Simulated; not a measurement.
# C₄H₃F₇: a spread of methods and bases, part 2 of 2

Gaussian basis; the settings change from run to run. The steps go on from the part before.

### Step 9. wB97X-V/6-31G*

Options: charge +1, multiplicity 2, restricted open-shell orbitals, atoms shaken by 0.03 Å, relativity set to none.

File in.yaml:

```yaml
crystal:
  periodic: [false, false, false]
  atoms:
    - {symbol: F, position_ang: [0.434753, 1.368292, -2.605911]}
    - {symbol: C, position_ang: [-0.259385, 1.219243, -1.467078]}
    - {symbol: F, position_ang: [-0.113426, 2.405412, -0.746603]}
    - {symbol: C, position_ang: [0.307522, 0.073731, -0.725642]}
    - {symbol: F, position_ang: [0.145788, -1.020518, -1.472313]}
    - {symbol: C, position_ang: [-0.310728, -0.035390, 0.742883]}
    - {symbol: F, position_ang: [-1.724291, -0.248894, 0.522032]}
    - {symbol: C, position_ang: [0.288720, -1.170838, 1.527479]}
    - {symbol: F, position_ang: [-0.250300, -1.190837, 2.731684]}
    - {symbol: F, position_ang: [1.597966, -1.004473, 1.586410]}
    - {symbol: F, position_ang: [0.063860, -2.369519, 0.951957]}
    - {symbol: H, position_ang: [-1.323117, 1.119727, -1.732343]}
    - {symbol: H, position_ang: [1.380395, 0.296300, -0.545446]}
    - {symbol: H, position_ang: [-0.098838, 0.885678, 1.202296]}
basis:
  gaussian: {orbitals: "6-31G*"}
total_charge: 1
magnetization: {spin_polarized: false, initial_magnetization: 1}
hamiltonian: {xc: {name: wB97X-V}, pseudopotentials: {relativity: none}}
output: {forces: true}
```

Command:

```bash
> dft run in.yaml --threads 5 --pin off --events-out ev --progress --plain --max-ram 66560MiB --backend cpu
```

The log of the run, shortened:

```text
Functional definition: wB97X-V
  name "wB97X-V"
  cite "Mardirossian & Head-Gordon, Phys. Chem. Chem. Phys. 16, 9904 (2014) doi:10.1039/C3CP54374A"
  cite "Becke, J. Chem. Phys. 107, 8554 (1997) doi:10.1063/1.475007"
  cite "Vydrov & Van Voorhis, J. Chem. Phys. 133, 244103 (2010) doi:10.1063/1.3521275"
[...]
      + integral(e_c_pw_opposite_spin*poly(b97_u_opposite, cos0, cos1)) + vv10(b, c)
1559 factors; integrals over basis functions are off by at most 1.0e-3 eV
313 factors; integrals over basis functions are off by at most 2.0e-6 eV
[...]
mean field -23194.44652041 eV, -852.3801878647 hartree, gradient 2.1e-5 eV, S^2 0.750000; 4 other end points of the search recorded, 0 dependent functions left out
[...]
reference -23194.44651948 eV, -852.3801878306 hartree; 45, 44 occupied and 126, 127 virtual orbitals, 1559 factors
Total energy: -23194.44651948 eV, -852.3801878306 hartree
[...]
Atom 4 at     0.145788    -1.020518    -1.472313 Å, force    -0.075086     0.249382     0.744243 eV/Å
Atom 5 at    -0.310728    -0.035390     0.742883 Å, force    -4.649079    -0.573660    -1.787314 eV/Å
Atom 6 at    -1.724291    -0.248894     0.522032 Å, force     3.508532     0.657560     0.732284 eV/Å
Atom 7 at     0.288720    -1.170838     1.527479 Å, force     0.415592    -3.485474     0.019996 eV/Å
Atom 8 at    -0.250300    -1.190837     2.731684 Å, force    -0.081363     0.630771     0.049730 eV/Å
Atom 9 at     1.597966    -1.004473     1.586410 Å, force     0.427885     0.611951     0.141860 eV/Å
Atom 10 at     0.063860    -2.369519     0.951957 Å, force    -0.202879     0.899059    -0.086413 eV/Å
Atom 11 at    -1.323117     1.119727    -1.732343 Å, force    -0.112012    -0.417152     0.279188 eV/Å
Atom 12 at     1.380395     0.296300    -0.545446 Å, force    -0.065673    -0.540815    -0.022555 eV/Å
Atom 13 at    -0.098838     0.885678     1.202296 Å, force    -0.131438     1.760332     0.703868 eV/Å
Dipole moment:    -0.027885     0.513153    -0.280221 e Å
```

Wall time 37 s (5 threads of AMD EPYC 7R13, shared host); peak memory 1.2 GiB.

Largest force 5.988 eV/Å.

### Step 10. MP2/ANO-RCC-VTZP

Options: finite nuclei.

File in.yaml:

```yaml
crystal:
  periodic: [false, false, false]
  atoms:
    - {symbol: F, position_ang: [0.414736, 1.400960, -2.618389]}
    - {symbol: C, position_ang: [-0.275571, 1.231041, -1.474530]}
    - {symbol: F, position_ang: [-0.153410, 2.362929, -0.738317]}
    - {symbol: C, position_ang: [0.331377, 0.074202, -0.695182]}
    - {symbol: F, position_ang: [0.168033, -1.058839, -1.444763]}
    - {symbol: C, position_ang: [-0.322007, -0.074552, 0.662248]}
    - {symbol: F, position_ang: [-1.666553, -0.289456, 0.522310]}
    - {symbol: C, position_ang: [0.257673, -1.208710, 1.504892]}
    - {symbol: F, position_ang: [-0.272525, -1.183637, 2.727420]}
    - {symbol: F, position_ang: [1.580024, -1.038466, 1.624659]}
    - {symbol: F, position_ang: [0.032898, -2.406309, 0.985220]}
    - {symbol: H, position_ang: [-1.329644, 1.072634, -1.716969]}
    - {symbol: H, position_ang: [1.401461, 0.268204, -0.565697]}
    - {symbol: H, position_ang: [-0.166481, 0.849999, 1.227108]}
basis:
  gaussian: {orbitals: ANO-RCC-VTZP, nuclear_model: gaussian}
hamiltonian: {xc: {name: HF}}
correlation: {method: mp2}
output: {forces: true}
```

Command:

```bash
> dft run in.yaml --threads 5 --pin off --events-out ev --progress --plain --max-ram 66560MiB --backend cuda --devices 0, --max-vram 37GiB
```

The log of the run, shortened:

```text
Functional definition: HF
  name "HF"
  cite "Fock, Z. Phys. 61, 126 (1930) doi:10.1007/BF01340294"
  parent pbe
[...]
2255 factors; integrals over basis functions are off by at most 1.0e-3 eV
[...]
mean field -23139.36431646 eV, -850.3559542053 hartree, gradient 1.2e-6 eV, S^2 0.000000; 0 other end points of the search recorded, 0 dependent functions left out
11 core orbitals not correlated: weight in the atoms' cores, before any rotation towards them, 1.000 or more for the frozen orbitals, at most 0.000 for the correlated occupied ones
reference -23139.36431646 eV, -850.3559542053 hartree; 34, 34 occupied and 327, 327 virtual orbitals, 2255 factors
second order -65.11939703 eV of doubles, -0.00000000 eV of singles
[...]
Total energy: -23204.48371349 eV, -852.7490479067 hartree
Relativity: scalar
[...]
Atom 4 at     0.168033    -1.058839    -1.444763 Å, force    -0.053452    -0.170795    -0.098100 eV/Å
Atom 5 at    -0.322007    -0.074552     0.662248 Å, force     0.215803     0.178962     0.140575 eV/Å
Atom 6 at    -1.666553    -0.289456     0.522310 Å, force    -0.178953    -0.052306    -0.044384 eV/Å
Atom 7 at     0.257673    -1.208710     1.504892 Å, force    -0.039340     0.081388    -0.081671 eV/Å
Atom 8 at    -0.272525    -1.183637     2.727420 Å, force    -0.070174     0.024250     0.093558 eV/Å
Atom 9 at     1.580024    -1.038466     1.624659 Å, force     0.110964     0.043476    -0.017622 eV/Å
Atom 10 at     0.032898    -2.406309     0.985220 Å, force    -0.039100    -0.090563    -0.082889 eV/Å
Atom 11 at    -1.329644     1.072634    -1.716969 Å, force     0.180708     0.028388     0.040010 eV/Å
Atom 12 at     1.401461     0.268204    -0.565697 Å, force    -0.137456    -0.014140    -0.018154 eV/Å
Atom 13 at    -0.166481     0.849999     1.227108 Å, force    -0.012407    -0.122726    -0.062813 eV/Å
Dipole moment:     0.030269     0.263763     0.085855 e Å
```

Wall time 23 s (1 × H100 (card shared with other runs) with 5 threads of AMD EPYC 7R13, shared host); peak host memory 2 GiB.

Largest force 0.394 eV/Å, dipole 1.34 D.

### Step 11. All runs side by side

```tsv
level	charge	multiplicity	geometry	functions	energy (eV)	time
revPBE0/def2-TZVPD	0	1	relaxed	455	-23213.693	14 s
wPBEh/cc-pVDZ	0	1	relaxed	169	-23195.315	4.1 s
PBE-QIDH/ANO-RCC-VTZP	0	3	shaken	372	-23209.030	84 s
r2SCAN0/6-31G*	0	1	relaxed	171	-23201.512	4.2 s
wB97X-V/aug-cc-pVDZ	0	1	shaken	280	-23210.410	24 s
PBE-QIDH/def2-mTZVPP	-1	2	relaxed	259	-23192.186	2 min
r2SCAN50/6-31G	0	1	relaxed	105	-23192.524	3.4 s
wB97X-V/6-31G*	1	2	shaken	171	-23194.447	37 s
MP2/ANO-RCC-VTZP	0	1	relaxed	372	-23204.484	23 s
```

### Step 12. Outcome

The summary covers parts 1 to 2.

```
                                         quantity                        value
                                             runs                            9
                                         quickest        r2SCAN50/6-31G, 3.4 s
                                          slowest  PBE-QIDH/def2-mTZVPP, 2 min
spread of total energies, same state and geometry                      21.2 eV
                  dipole, same state and geometry               1.23 to 1.34 D
```

What this shows: Run time spans a factor of 35, from r2SCAN50/6-31G to PBE-QIDH/def2-mTZVPP. The jobs differ in tasks and options as well as level. Total energies at one charge and spin differ by 21 eV between levels, so only differences within one level mean anything. At the PBE0-D4/def2-TZVP geometry and in the same state, runs without warnings or point charges leave forces up to 0.54 eV/Å (wPBEh/cc-pVDZ). At that geometry and state the dipole changes by 9 % between the lowest and highest value.
